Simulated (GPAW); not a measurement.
Write an ASE script for GPAW 26.7.0 that does the following.

| Quantity | Value |
| --- | --- |
| Task | relaxation of cell and atoms |
| Functional | PBEsol |
| Potentials or basis | PAW data sets generated in the run's folder for this functional |
| Cutoff | 600 eV |
| Basis | pw |
| k mesh | 8 × 8 × 4 |
| Occupations | fermi-dirac, width 0.05 eV |
| Spin | no spin polarisation |
| Target pressure | 2 GPa |
| Maxiter | 150 |
| Optimizer | BFGS |
| Fmax | 0.02 eV/Å |
| Max steps | 60 |
| Target pressure | 2 GPa |
| Convergence | density=1e-05 forces=0.0001 |

Crystal: MoPd.

```
CELL_PARAMETERS angstrom
2.79390 0.00000 0.00000
-1.39695 2.41958 0.00000
0.00000 0.00000 4.56637
ATOMIC_POSITIONS crystal
Pd 0.33333 0.66667 0.00000
Mo 0.66667 0.33333 0.50000
```

The cell comes from a database or a generator and needn't be the stable form of this composition.

These files were run (other wordings do the same):

run.py

```python
from ase import Atoms
from ase.filters import FrechetCellFilter
from ase.io import write
from ase.optimize import BFGS
from ase.units import GPa
from gpaw import GPAW, PW, setup_paths

setup_paths.insert(0, '.')

atoms = Atoms(['Pd', 'Mo'],
              cell=[[2.7938960766, 0.0, 0.0],
                    [-1.3969480383, 2.4195849779, 0.0],
                    [0.0, 0.0, 4.566371]],
              scaled_positions=[[0.3333333333, 0.6666666667, 0.0],
                                [0.6666666667, 0.3333333333, 0.5]],
              pbc=True)

calc = GPAW(mode=PW(600),
            xc='PBEsol',
            kpts={'size': (8, 8, 4), 'gamma': True},
            occupations={'name': 'fermi-dirac', 'width': 0.05},
            nbands=28,
            convergence={'density': 1e-05, 'forces': 0.0001},
            maxiter=150,
            txt='gpaw.txt')
atoms.calc = calc
opt = BFGS(FrechetCellFilter(atoms, scalar_pressure=2 * GPa), trajectory='relax.traj', logfile='-')
done = opt.run(fmax=0.02, steps=60)
calc.write('gs.gpw')
write('result.traj', atoms)
print('Converged:', done)
print('Cell:', atoms.cell.cellpar().round(4))
print('Volume:', round(atoms.get_volume(), 4))
print(atoms.get_scaled_positions().round(5))
```

Potentials or basis: PAW data sets generated in the run's folder for this functional, pw.

Command:

```sh
$ gpaw-setup -f PBEsol Mo Pd
$ OMP_NUM_THREADS=1 python run.py
```

Results of the run:

```json
{"Relaxed volume": "14.65 Å³/atom", "Relaxed cell": "a = 2.732 Å, b = 2.732 Å, c = 4.533 Å, α = 90.00°, β = 90.00°, γ = 120.00°", "Space group after relaxing (to 0.05 Å)": "P-6m2 (No. 187)", "Energy change on relaxing (the enthalpy is what falls)": "-23.9 meV/atom", "Ionic steps": "6", "Pressure after relaxing": "1.9 GPa", "Band gap on the k mesh": "none (metal or under the smearing width)"}
```

Caveat: the real-space grid changes only in steps as the cell moves.

Run time: 96 s on 1 thread of Arm Neoverse V1, on a shared host, peak memory 0.24 GiB.
